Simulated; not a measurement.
# Nb3Cr: which structure is lowest

2 trial structures of Nb3Cr are relaxed, then compared.

Computed with an electronic-structure code (DFT PBE, scalar-relativistic, plane waves, PAW, unless a step's input says otherwise).

**1. The structure to begin with**

Symmetry: Fm-3m, No. 225, cubic system. The conventional cell has a = 6.438 Å, b = 6.438 Å, c = 6.438 Å, α = 90.00°, β = 90.00°, γ = 90.00°. Nb (site symmetry -43m) is surrounded by 4 Nb at 2.79 Å and 4 Cr at 2.79 Å. Nb (site symmetry m-3m) has 8 Nb at 2.79 Å as nearest neighbours. Cr (site symmetry m-3m) is surrounded by 8 Nb at 2.79 Å.

As a file:

```
Nb Cr
1.0
     0.00000    3.21889    3.21889
     3.21889    0.00000    3.21889
     3.21889    3.21889    0.00000
Nb Cr
3 1
Cartesian
  4.8283 4.8283 4.8283
  1.6094 1.6094 1.6094
  3.2189 3.2189 3.2189
  0.0000 0.0000 0.0000
```

This is candidate A: structure listed in a database for this formula (Fm-3m, No. 225).

**2. Probe: one point at the start (candidate A)**

Contents of input.yaml:

```yaml
crystal:
  lattice:
    - [0.0, 3.218895, 3.218895]
    - [3.218895, 0.0, 3.218895]
    - [3.218895, 3.218895, 0.0]
  atoms:
    - { symbol: Nb, position: [0.75, 0.75, 0.75] }
    - { symbol: Nb, position: [0.25, 0.25, 0.25] }
    - { symbol: Nb, position: [0.5, 0.5, 0.5] }
    - { symbol: Cr, position: [0.0, 0.0, 0.0], spin: 3.0 }
basis:
  ecutwfc: 420
kpoints:
  mp_grid: { grid: [6, 6, 6] }
hamiltonian:
  xc: pbe
scf:
  occupations: { method: gaussian, width: 0.1 }
  lower_state_search: "off"
output:
  forces: true
  stress: true
  eigenvalues: true
  populations: true
magnetization:
  spin_polarized: true
```

Command:

```sh
> dft run input.yaml --threads 1 --pin off --max-ram 2560MiB --backend cpu --events-out ev --progress --plain --runs-dir out
```

Log, shortened:

```text
[...]
SCF converged after 22 iterations
Magnetization: 0.0000 μB (26.5000 up, 26.5000 down)
Absolute magnetization: 0.0000 μB (∫|ρ↑−ρ↓|, with the PAW one-centre terms)
Spin contamination: 0.0000 ħ² per cell (⟨S²⟩ above its minimum at these occupations)
Per-site moments (μB) at R_I (Å): [(1.2169801888203955e-6, 1.1499034973723181), (1.2169801888585976e-6, 1.1499034973723181), (8.16083732214764e-6, 1.1499034973723181), (1.89893254946431e-5, 1.1499034973723181)]
Free energy (F): -17034.248759 eV
[...]
E sigma→0 (E₀):  -17034.233319 eV
Entropy (-TS):   -0.030879 eV (-7.720 meV/atom)
Fermi energy:    17.656171 eV
[...]
--- Forces (eV/Å), atoms counted from 1 ---
  atom   1  Nb     0.00000000    -0.00000000    -0.00000000
  atom   2  Nb    -0.00000000    -0.00000000     0.00000000
  atom   3  Nb     0.00000000     0.00000000     0.00000000
  atom   4  Cr    -0.00000000     0.00000000    -0.00000000
[...]
--- Stress (GPa, compression-positive) ---
       -1.987221      -0.000000       0.000000
       -0.000000      -1.987221       0.000000
       -0.000000       0.000000      -1.987221
  P = ⅓ Tr σ = -1.9872 GPa (-19.872 kbar)
--- Band table (eV; the first three rows and the last of 32) ---
[...]
--- Löwdin populations: 4 sites ---
  site symbol       q [e]    m [muB]
     0     Nb     12.9728     0.0000
     1     Nb     12.9728     0.0000
     2     Nb     13.0696     0.0000
     3     Cr     13.7718     0.0000
  spilling = 0.004018 (of n_electrons = 53.000000)
```

Wall time 5 s (1 thread of Intel Xeon 6975P-C (Granite Rapids), shared host); peak memory 0.42 GiB.

By site:

```tsv
atom	Löwdin electrons
Nb1	12.97
Nb2	12.97
Nb3	13.07
Cr4	13.77
```

The Löwdin counts miss 0.21 of the 53 electrons, which the atomic orbitals do not span, so they are no charges.

Read-out: pressure -2.0 GPa, largest force 0.00 eV/Å, gap on this mesh none (metal). The gap decides the next run's mesh: 12×12×12 points.

**3. Relaxing cell and atoms (candidate A)**

Contents of input.yaml:

```yaml
crystal:
  lattice:
    - [0.0, 3.218895, 3.218895]
    - [3.218895, 0.0, 3.218895]
    - [3.218895, 3.218895, 0.0]
  atoms:
    - { symbol: Nb, position: [0.75, 0.75, 0.75] }
    - { symbol: Nb, position: [0.25, 0.25, 0.25] }
    - { symbol: Nb, position: [0.5, 0.5, 0.5] }
    - { symbol: Cr, position: [0.0, 0.0, 0.0] }
basis:
  ecutwfc: 420
kpoints:
  mp_grid: { grid: [12, 12, 12] }
hamiltonian:
  xc: pbe
scf:
  occupations: { method: gaussian, width: 0.1 }
output:
  forces: true
  stress: true
  eigenvalues: true
relax:
  adjacent_minimum: "off"
  f_tol: 0.01
  max_steps: 80
  cell: { stress_tol: 0.05 }
```

Command:

```sh
> dft run input.yaml --threads 1 --pin off --max-ram 2560MiB --backend cpu --events-out ev --progress --plain --runs-dir out
```

Log:

```text
Warning: RAYON_NUM_THREADS=1 ignored (pool sized by the plan → 1); use --threads N
Engine: dft, x86_64-unknown-linux-gnu
Pseudopotentials: kind: paw
Pseudopotential: Nb, paw, valence charge 13, recommended cutoff 420 eV (normal), Nb.paw
Pseudopotential: Cr, paw, valence charge 14, recommended cutoff 420 eV (normal), Cr.paw
Functional definition: PBE
  parameter kappa = 0.804
  parameter beta = 0.06672455060314922
  exchange = pbe_x(kappa = kappa, mu = beta*pi^2/3)
  correlation = pbe_c(beta = beta)
Crystal: 4 atoms, lattice volume = 66.704 Å³
Basis set: ecut = 420 eV, 1291 PW (Γ), exchange–correlation on 64×64×64 points (8 copies of the dense FFT grid, shifted against one another)
Bands: 32, of which v1, the nominal top of the filled ones, is band 27 counted from 1 (26 counted from 0)
Symmetry: 48 space group operations
Space group: Fm-3m (ITA 225), of the structure as read, at distance tolerance 4.1e-5 Å
k-points: 72 of 1728
Non-local potential: Nb, projectors of the file, l = 0: 3, l = 1: 2, l = 2: 2, l = 3: 1
Non-local potential: Cr, projectors of the file, l = 0: 3, l = 1: 2, l = 2: 3, l = 3: 1
PAW form: soft (Blöchl's): semilocal exchange-correlation on the pseudo side does not see the compensation charge
PAW one-centre angular grid: Nb, 590 points (default); XC on 64 Gauss nodes
PAW one-centre angular grid: Cr, 590 points (default); XC on 64 Gauss nodes
Initial density: superposition of atomic densities (neutral atoms: chi_scale 0, normalization atom), corrected by the library's trained network
Initial wavefunctions: pseudopotential atomic-orbital guess
Functional: x = pbe(κ = 0.804, μ = 0.2195149727645171), c = pbe(β = 0.06672455060314922)
SCF iter   1: F=—  HF=-17034.251192 eV  |F-HF|=—  |Δ(HF+E_count)|=         —  Δρ=7.06e-3  dr2=5.57e-2  ethr=1.77e-3  ⟨swp⟩=4.3  Hψ=7644  notcnv=0
preconditioner: auto → Kerker (q_TF=auto, 2.626 Å⁻¹)  [metal: Δε(μ)=0.007 eV  Ē_g=3.287 eV  σ=0.100 eV  W_gap=0.04  n_scr=14 (ndim 8)  ℏωp=20.8 eV  f_vac=0.000  D(μ)=5.10/eV (n_scr^D=58)]
SCF iter   2: F=—  HF=-17034.249644 eV  |F-HF|=—  |Δ(HF+E_count)|=   1.55e-3  Δρ=2.76e-3  dr2=8.86e-3  ethr=1.05e-4  ⟨swp⟩=1.0  Hψ=2880  notcnv=0
SCF iter   3: F=—  HF=-17034.249290 eV  |F-HF|=—  |Δ(HF+E_count)|=   3.53e-4  Δρ=5.44e-4  dr2=2.25e-4  ethr=1.67e-5  ⟨swp⟩=2.0  Hψ=2552  notcnv=0
SCF iter   4: F=—  HF=-17034.249287 eV  |F-HF|=—  |Δ(HF+E_count)|=   3.33e-6  Δρ=1.04e-4  dr2=5.90e-6  ethr=4.25e-7  ⟨swp⟩=2.2  Hψ=3134  notcnv=0
SCF iter   5: F=—  HF=-17034.249285 eV  |F-HF|=—  |Δ(HF+E_count)|=   1.84e-6  Δρ=5.32e-5  dr2=2.84e-6  ethr=1.11e-8  ⟨swp⟩=2.0  Hψ=4157  notcnv=0
SCF iter   6: F=-17034.249285 eV  HF=-17034.249285 eV  |F-HF|=3.11e-8  |Δ(HF+E_count)|=   1.16e-7  Δρ=7.81e-6  dr2=5.04e-8  ethr=1.89e-10  ⟨swp⟩=4.7  Hψ=8075  notcnv=0
SCF 1 converged in 6 iterations: F = -17034.249285 eV  dr2 = 5.04e-8
relax step   1: F+E_penalty+E_count = -17034.24928495 eV  Δ(F+E_penalty+E_count) = +0.000e0 eV  max|allowed force component| = 1.388e-17 eV/Å  Δτ_max = 0.0000 Å  P = -2.166 GPa  Ω = 66.704 Å³  (6 SCF iters, dr2 threshold 1.00e-7 eV, accepted)
Crystal: 4 atoms, lattice volume = 64.359 Å³
Basis set: ecut = 420 eV, 1243 PW (Γ), exchange–correlation on 64×64×64 points (8 copies of the dense FFT grid, shifted against one another)
Initial density: handed on by an earlier stage of this run
Initial wavefunctions: those handed on with the density
iter 1 solved again at ethr=1.95e-4 eV; its pass at ethr=3.10e-3 eV (dr2=1.03e-1 eV) is discarded
SCF iter   1: F=—  HF=-17034.239090 eV  |F-HF|=—  |Δ(HF+E_count)|=         —  Δρ=1.02e-2  dr2=1.01e-1  ethr=1.95e-4  ⟨swp⟩=1.0  Hψ=11706  notcnv=0
preconditioner: auto → Kerker (q_TF=auto, 2.641 Å⁻¹)  [metal: Δε(μ)=0.010 eV  Ē_g=3.434 eV  σ=0.100 eV  W_gap=0.05  n_scr=14 (ndim 8)  ℏωp=21.2 eV  f_vac=0.000  D(μ)=4.61/eV (n_scr^D=58)]
SCF iter   2: F=—  HF=-17034.234779 eV  |F-HF|=—  |Δ(HF+E_count)|=   4.31e-3  Δρ=3.60e-3  dr2=1.37e-2  ethr=1.91e-4  ⟨swp⟩=1.0  Hψ=2305  notcnv=0
SCF iter   3: F=—  HF=-17034.234178 eV  |F-HF|=—  |Δ(HF+E_count)|=   6.01e-4  Δρ=4.31e-4  dr2=1.05e-4  ethr=2.59e-5  ⟨swp⟩=1.5  Hψ=2338  notcnv=0
SCF iter   4: F=—  HF=-17034.234199 eV  |F-HF|=—  |Δ(HF+E_count)|=   2.02e-5  Δρ=1.32e-4  dr2=1.03e-5  ethr=1.98e-7  ⟨swp⟩=2.2  Hψ=3114  notcnv=0
iter 5 did not close the SCF: its close was put off for the readings that it lacked (scf_convergence_deferred on its scf_iter line)
SCF iter   5: F=-17034.234199 eV  HF=-17034.234199 eV  |F-HF|=8.75e-8  |Δ(HF+E_count)|=   3.17e-7  Δρ=2.31e-5  dr2=2.81e-7  ethr=1.94e-8  ⟨swp⟩=1.2  Hψ=2318  notcnv=0
SCF iter   6: F=-17034.234199 eV  HF=-17034.234199 eV  |F-HF|=1.24e-8  |Δ(HF+E_count)|=   1.80e-8  Δρ=5.41e-6  dr2=2.00e-8  ethr=5.31e-10  ⟨swp⟩=2.1  Hψ=7268  notcnv=0
SCF 2 converged in 6 iterations: F = -17034.234199 eV  dr2 = 2.00e-8
relax step   2: F+E_penalty+E_count = -17034.23419898 eV  Δ(F+E_penalty+E_count) = +1.509e-2 eV  max|allowed force component| = 2.776e-17 eV/Å  Δτ_max = 0.0000 Å  P = +4.499 GPa  Ω = 64.359 Å³  energy of the carried Pulay correction = +5.441e-4 eV  (6 SCF iters, dr2 threshold 4.00e-7 eV, rejected (line search))
Crystal: 4 atoms, lattice volume = 65.923 Å³
iter 1 solved again at ethr=9.13e-5 eV; its pass at ethr=3.10e-3 eV (dr2=4.84e-2 eV) is discarded
SCF iter   1: F=—  HF=-17034.257353 eV  |F-HF|=—  |Δ(HF+E_count)|=         —  Δρ=7.16e-3  dr2=5.11e-2  ethr=9.13e-5  ⟨swp⟩=1.0  Hψ=11568  notcnv=0
preconditioner: auto → Kerker (q_TF=auto, 2.631 Å⁻¹)  [metal: Δε(μ)=0.010 eV  Ē_g=3.317 eV  σ=0.100 eV  W_gap=0.06  n_scr=14 (ndim 8)  ℏωp=21.0 eV  f_vac=0.000  D(μ)=4.77/eV (n_scr^D=58)]
SCF iter   2: F=—  HF=-17034.255252 eV  |F-HF|=—  |Δ(HF+E_count)|=   2.10e-3  Δρ=2.49e-3  dr2=6.84e-3  ethr=9.13e-5  ⟨swp⟩=1.0  Hψ=2305  notcnv=0
SCF iter   3: F=—  HF=-17034.254965 eV  |F-HF|=—  |Δ(HF+E_count)|=   2.88e-4  Δρ=3.07e-4  dr2=6.32e-5  ethr=1.29e-5  ⟨swp⟩=1.4  Hψ=2336  notcnv=0
SCF iter   4: F=—  HF=-17034.254977 eV  |F-HF|=—  |Δ(HF+E_count)|=   1.21e-5  Δρ=9.63e-5  dr2=5.81e-6  ethr=1.19e-7  ⟨swp⟩=2.1  Hψ=2859  notcnv=0
SCF iter   5: F=—  HF=-17034.254977 eV  |F-HF|=—  |Δ(HF+E_count)|=   9.58e-8  Δρ=1.78e-5  dr2=1.93e-7  ethr=1.10e-8  ⟨swp⟩=1.3  Hψ=2327  notcnv=0
SCF iter   6: F=—  HF=-17034.254975 eV  |F-HF|=—  |Δ(HF+E_count)|=   1.34e-6  Δρ=3.69e-6  dr2=9.15e-9  ethr=3.65e-10  ⟨swp⟩=1.5  Hψ=2459  notcnv=0
SCF iter   7: F=—  HF=-17034.254975 eV  |F-HF|=—  |Δ(HF+E_count)|=  3.82e-10  Δρ=8.99e-7  dr2=8.80e-10  ethr=1.73e-11  ⟨swp⟩=2.0  Hψ=2996  notcnv=0
SCF iter   8: F=—  HF=-17034.254975 eV  |F-HF|=—  |Δ(HF+E_count)|=  3.64e-12  Δρ=3.54e-7  dr2=1.26e-10  ethr=1.66e-12  ⟨swp⟩=1.0  Hψ=2305  notcnv=0
SCF iter   9: F=-17034.254975 eV  HF=-17034.254975 eV  |F-HF|=3.64e-12  |Δ(HF+E_count)|=  1.09e-11  Δρ=2.47e-8  dr2=4.93e-13  ethr=1.00e-12  ⟨swp⟩=3.3  Hψ=6412  notcnv=0
SCF 3 converged in 9 iterations: F = -17034.254975 eV  dr2 = 4.93e-13
relax step   3: F+E_penalty+E_count = -17034.25497543 eV  Δ(F+E_penalty+E_count) = -5.690e-3 eV  max|allowed force component| = 8.442e-17 eV/Å  Δτ_max = 0.0000 Å  P = -0.077 GPa  Ω = 65.923 Å³  energy of the carried Pulay correction = +1.790e-4 eV  (9 SCF iters, accepted)
Crystal: 4 atoms, lattice volume = 65.895 Å³
iter 1 solved again at ethr=2.99e-8 eV; its pass at ethr=3.10e-3 eV (dr2=1.58e-5 eV) is discarded
SCF iter   1: F=—  HF=-17034.254994 eV  |F-HF|=—  |Δ(HF+E_count)|=         —  Δρ=1.28e-4  dr2=1.63e-5  ethr=2.99e-8  ⟨swp⟩=1.0  Hψ=9295  notcnv=0
preconditioner: auto → Kerker (q_TF=auto, 2.631 Å⁻¹)  [metal: Δε(μ)=0.005 eV  Ē_g=3.330 eV  σ=0.100 eV  W_gap=0.03  n_scr=14 (ndim 8)  ℏωp=21.0 eV  f_vac=0.000  D(μ)=4.83/eV (n_scr^D=58)]
SCF iter   2: F=—  HF=-17034.254998 eV  |F-HF|=—  |Δ(HF+E_count)|=   4.61e-6  Δρ=4.44e-5  dr2=2.16e-6  ethr=2.99e-8  ⟨swp⟩=1.0  Hψ=2305  notcnv=0
SCF iter   3: F=—  HF=-17034.254989 eV  |F-HF|=—  |Δ(HF+E_count)|=   9.46e-6  Δρ=5.58e-6  dr2=2.11e-8  ethr=4.07e-9  ⟨swp⟩=1.3  Hψ=2327  notcnv=0
iter 4 did not close the SCF: its close was put off for the readings that it lacked (scf_convergence_deferred on its scf_iter line)
SCF iter   4: F=-17034.254989 eV  HF=-17034.254989 eV  |F-HF|=1.14e-9  |Δ(HF+E_count)|=   2.80e-9  Δρ=1.70e-6  dr2=1.93e-9  ethr=3.97e-11  ⟨swp⟩=2.0  Hψ=2722  notcnv=0
iter 5 did not close the SCF: its close was put off for the readings that it lacked (scf_convergence_deferred on its scf_iter line)
SCF iter   5: F=-17034.254989 eV  HF=-17034.254989 eV  |F-HF|=2.55e-11  |Δ(HF+E_count)|=  1.46e-11  Δρ=3.13e-7  dr2=5.79e-11  ethr=3.64e-12  ⟨swp⟩=1.4  Hψ=2331  notcnv=0
SCF iter   6: F=-17034.254989 eV  HF=-17034.254989 eV  |F-HF|=0.00e0  |Δ(HF+E_count)|=    0.00e0  Δρ=8.31e-8  dr2=5.47e-12  ethr=1.00e-12  ⟨swp⟩=1.0  Hψ=4897  notcnv=0
SCF 4 converged in 6 iterations: F = -17034.254989 eV  dr2 = 5.47e-12
relax step   4: F+E_penalty+E_count = -17034.25498870 eV  Δ(F+E_penalty+E_count) = -1.326e-5 eV  max|allowed force component| = 9.599e-17 eV/Å  Δτ_max = 0.0000 Å  P = +0.001 GPa  Ω = 65.895 Å³  energy of the carried Pulay correction = +1.855e-4 eV  (6 SCF iters, dr2 threshold 1.48e-8 eV, accepted)
Initial wavefunctions: pseudopotential atomic-orbital guess (no wavefunctions were taken with the density)
iter 1 solved again at ethr=6.63e-8 eV; its pass at ethr=3.10e-3 eV (dr2=3.52e-5 eV) is discarded
SCF iter   1: F=—  HF=-17034.254806 eV  |F-HF|=—  |Δ(HF+E_count)|=         —  Δρ=2.02e-5  dr2=3.53e-8  ethr=6.63e-8  ⟨swp⟩=3.0  Hψ=13267  notcnv=0
SCF iter   2: F=—  HF=-17034.254806 eV  |F-HF|=—  |Δ(HF+E_count)|=   6.09e-7  Δρ=1.08e-5  dr2=1.00e-8  ethr=6.66e-11  ⟨swp⟩=2.0  Hψ=4102  notcnv=0
SCF iter   3: F=—  HF=-17034.254806 eV  |F-HF|=—  |Δ(HF+E_count)|=   1.01e-8  Δρ=6.58e-7  dr2=1.96e-10  ethr=1.89e-11  ⟨swp⟩=2.5  Hψ=3870  notcnv=0
iter 4 did not close the SCF: its close was put off for the readings that it lacked (scf_convergence_deferred on its scf_iter line)
SCF iter   4: F=-17034.254806 eV  HF=-17034.254806 eV  |F-HF|=0.00e0  |Δ(HF+E_count)|=  1.46e-11  Δρ=1.59e-7  dr2=6.36e-12  ethr=1.00e-12  ⟨swp⟩=1.0  Hψ=2304  notcnv=0
iter 5 did not close the SCF: its close was put off for the readings that it lacked (scf_convergence_deferred on its scf_iter line)
SCF iter   5: F=-17034.254806 eV  HF=-17034.254806 eV  |F-HF|=0.00e0  |Δ(HF+E_count)|=    0.00e0  Δρ=4.85e-8  dr2=2.40e-12  ethr=1.00e-12  ⟨swp⟩=1.0  Hψ=2304  notcnv=0
iter 6 did not close the SCF: its close was put off for the readings that it lacked (scf_convergence_deferred on its scf_iter line)
SCF iter   6: F=-17034.254806 eV  HF=-17034.254806 eV  |F-HF|=3.64e-12  |Δ(HF+E_count)|=  3.64e-12  Δρ=2.46e-8  dr2=5.35e-13  ethr=1.00e-12  ⟨swp⟩=1.0  Hψ=2304  notcnv=0
iter 7 did not close the SCF: its close was put off for the readings that it lacked (scf_convergence_deferred on its scf_iter line)
SCF iter   7: F=-17034.254806 eV  HF=-17034.254806 eV  |F-HF|=3.64e-12  |Δ(HF+E_count)|=  3.64e-12  Δρ=3.95e-9  dr2=9.08e-15  ethr=1.00e-12  ⟨swp⟩=1.0  Hψ=2304  notcnv=0
SCF iter   8: F=-17034.254806 eV  HF=-17034.254806 eV  |F-HF|=3.64e-12  |Δ(HF+E_count)|=  3.64e-12  Δρ=1.97e-9  dr2=1.91e-15  ethr=1.00e-12  ⟨swp⟩=1.0  Hψ=4896  notcnv=0
SCF 5 converged in 8 iterations: F = -17034.254806 eV  dr2 = 1.91e-15
relax step   5: F+E_penalty+E_count = -17034.25480553 eV  Δ(F+E_penalty+E_count) = +1.832e-4 eV  max|allowed force component| = 9.599e-17 eV/Å  Δτ_max = 0.0000 Å  P = +0.001 GPa  Ω = 65.895 Å³  stress off target by 5.61e-4 GPa  SCF on the basis re-selected at this cell (its energy is not comparable with the rows above)  (8 SCF iters)
basis re-selected at this cell: Δ(F+E_penalty+E_count) = +1.832e-4 eV, ΔP = -0.001 GPa vs the last step (what re-selecting the basis moved, of the pressure what is left beyond the Pulay correction that the steps carried, after the strain that the cell walked since its last selection, with what the two solves' SCF thresholds leave and, on support functions, any second-order correction that the steps lacked; it is no measure of the basis error at this ecutwfc). This SCF's stress stands 5.61e-4 GPa from its target on what of the cell is left free (relax.cell.stress_tol is 5.00e-2 GPa) and its largest allowed force component is 9.60e-17 eV/Å (relax.f_tol is 1.00e-2 eV/Å): within both
SCF converged after 8 iterations
Free energy (F): -17034.254806 eV
Harris-Foulkes:  -17034.254806 eV  (|F-HF|=3.64e-12)
Internal energy: -17034.230659 eV  (E = F + TS)
E sigma→0 (E₀):  -17034.242732 eV
Entropy (-TS):   -0.024147 eV (-6.037 meV/atom)
Fermi energy:    17.885074 eV
--- Per-component energies (eV) ---
  E_band       = -355.430533
  E_kinetic    = 1530.085865
  E_local      = -3412.036548  (includes V_loc(G=0)·N_el)
  E_nonlocal   = 438.597014
  E_hartree    = 1234.616025
  E_xc         = -667.402927
  E_vxc        = -818.491177  (∫ρ·V_xc dr)
  E_paw        = -10415.372910  (= ΣΔE_a)
  E_vpaw       = -562.818108  (= ΣTr[D̂ρ^β])
  E_aug_tail   = 0.000370  (compensation charges beyond the density's cutoff)
  E_ewald      = -5742.717549
  E_smearing   = -0.024147  (= −TS)
  E_closure    = 0.000000  (closes the sum)
  Σ components = -17034.254806   (vs F -17034.254806, Δ=0.00e0)
--- Forces (eV/Å), atoms counted from 1 ---
  atom   1  Nb    -0.00000000    -0.00000000    -0.00000000
  atom   2  Nb     0.00000000     0.00000000     0.00000000
  atom   3  Nb     0.00000000    -0.00000000    -0.00000000
  atom   4  Cr    -0.00000000     0.00000000    -0.00000000
  max |Σ_I F_I| component: 9.25e-18 eV/Å
--- Stress (GPa, compression-positive) ---
        0.000561      -0.000000      -0.000000
       -0.000000       0.000561      -0.000000
       -0.000000      -0.000000       0.000561
  P = ⅓ Tr σ = 0.0006 GPa (0.006 kbar)
--- Band table (eV; the first three rows and the last of 72) ---
  k-point 0: bands = ["-53.2501", "-36.4171", "-36.2012", "-35.9614", "-24.6006", "-24.6006", "-24.6006", "-12.6687", "-12.6687", "-12.6687", "-12.5190", "-12.5190", "-12.5190", "-11.8267", "-11.8267", "-11.8267", "11.7100", "14.1947", "14.1947", "16.3226", "16.3226", "16.3226", "16.9427", "16.9427", "16.9427", "18.0197", "18.0197", "18.0197", "19.5899", "19.5899", "21.8313", "21.8313"]
  k-point 1: bands = ["-53.2501", "-36.4115", "-36.2026", "-35.9659", "-24.6007", "-24.6007", "-24.6005", "-12.7092", "-12.6898", "-12.6898", "-12.4996", "-12.4996", "-12.4619", "-11.8439", "-11.8246", "-11.8246", "11.8197", "14.2640", "14.2640", "16.1208", "16.2925", "16.2925", "16.9811", "16.9811", "17.0184", "17.9784", "17.9784", "18.1281", "19.5897", "19.5897", "21.7848", "21.7848"]
  k-point 2: bands = ["-53.2501", "-36.3954", "-36.2069", "-35.9787", "-24.6008", "-24.6008", "-24.6001", "-12.7590", "-12.7321", "-12.7321", "-12.4619", "-12.4619", "-12.3713", "-11.8862", "-11.8188", "-11.8188", "12.1371", "14.4665", "14.4665", "15.8029", "16.2430", "16.2430", "16.9882", "17.0467", "17.0467", "17.8477", "17.8477", "18.4321", "19.6042", "19.6042", "21.0621", "21.6069"]
  k-point 71: bands = ["-53.2500", "-36.2446", "-36.2446", "-36.0975", "-24.6021", "-24.5997", "-24.5997", "-13.0413", "-12.7589", "-12.7589", "-12.5524", "-12.1954", "-12.1926", "-11.8744", "-11.8744", "-11.7706", "14.3105", "14.7881", "14.7881", "15.1093", "16.9755", "16.9875", "16.9875", "17.0837", "17.3690", "17.5312", "17.5980", "17.5980", "19.2701", "19.6097", "19.6097", "20.3370"]
--- Relaxed structure (4 steps of the walk, 3 accepted, 1 SCFs on fresh bases) ---
  F+E_penalty+E_count = -17034.25480553 eV   max|allowed force component| = 9.599e-17 eV/Å   (the final SCF, on the basis selected at the relaxed cell)
  cell:  # Å, volume = 65.8950 Å³
    - [4.4584505287836404e-35, 3.2058330626295244, 3.2058330626295244]
    - [3.2058330626295244, 7.105655530248928e-35, 3.2058330626295244]
    - [3.2058330626295244, 3.2058330626295244, 2.175485012482375e-34]
  atoms:
    - { symbol: Nb, position: [0.7499999999999999, 0.7499999999999999, 0.7499999999999999] }
    - { symbol: Nb, position: [0.24999999999999997, 0.24999999999999997, 0.24999999999999997] }
    - { symbol: Nb, position: [0.49999999999999994, 0.49999999999999994, 0.49999999999999994] }
    - { symbol: Cr, position: [2.293852967855447e-35, -3.4381014234827664e-35, -2.1497263538700486e-35] }
```

Run time: 20 s. Hardware: 1 thread of Intel Xeon 6975P-C (Granite Rapids), shared host; peak memory 0.49 GiB.

Relaxation path:

```csv
step,E - E(step 1) (eV/cell),largest force component (eV/Å),pressure (GPa),volume (Å³)
1,0.0000,0.0000,-2.17,66.70
2,0.0151,0.0000,4.50,64.36
3,-0.0057,0.0000,-0.08,65.92
4,-0.0057,0.0000,0.00,65.90
5,-0.0055,0.0000,0.00,65.90
```

Step 1 is the start. Step 5 repeats the geometry before it on a plane-wave basis chosen anew for that cell, so its energy need not be comparable with the rows above. Step 2 was tried and not accepted.

Lengths and angles in the start's conventional setting:

|  | before | after | change |
| --- | --- | --- | --- |
| a (Å) | 6.438 | 6.412 | -0.4 % |
| b (Å) | 6.438 | 6.412 | -0.4 % |
| c (Å) | 6.438 | 6.412 | -0.4 % |
| volume (Å³/atom) | 16.68 | 16.47 | -1.2 % |
| shortest distance (Å) | 2.788 | 2.776 | -0.4 % |
| space group (0.01 Å) | Fm-3m | Fm-3m | same |

Forces and stress were held to the start's 48 operations: a distortion of lower symmetry was not tested.

**4. Candidate B: ReO3 type (Pm-3m, No. 221)**

It takes space group Pm-3m (No. 221, cubic). The conventional cell has a = 4.218 Å, b = 4.218 Å, c = 4.218 Å, α = 90.00°, β = 90.00°, γ = 90.00°. Nb (site symmetry 4/mmm) is surrounded by 2 Cr at 2.11 Å. Cr (site symmetry m-3m) is surrounded by 6 Nb at 2.11 Å.

```cif
data_structure
_symmetry_space_group_name_H-M 'P 1'
_symmetry_Int_Tables_number 1
_cell_length_a 4.2180
_cell_length_b 4.2180
_cell_length_c 4.2180
_cell_angle_alpha 90.000
_cell_angle_beta 90.000
_cell_angle_gamma 90.000
_cell_volume 75.05
loop_
_atom_site_label
_atom_site_type_symbol
_atom_site_fract_x
_atom_site_fract_y
_atom_site_fract_z
_atom_site_occupancy
Nb1 Nb 0.50000 0.00000 0.00000 1
Nb2 Nb 0.00000 0.50000 0.00000 1
Nb3 Nb 0.00000 0.00000 0.50000 1
Cr1 Cr 0.00000 0.00000 0.00000 1
```

[end of part 1 of 4]
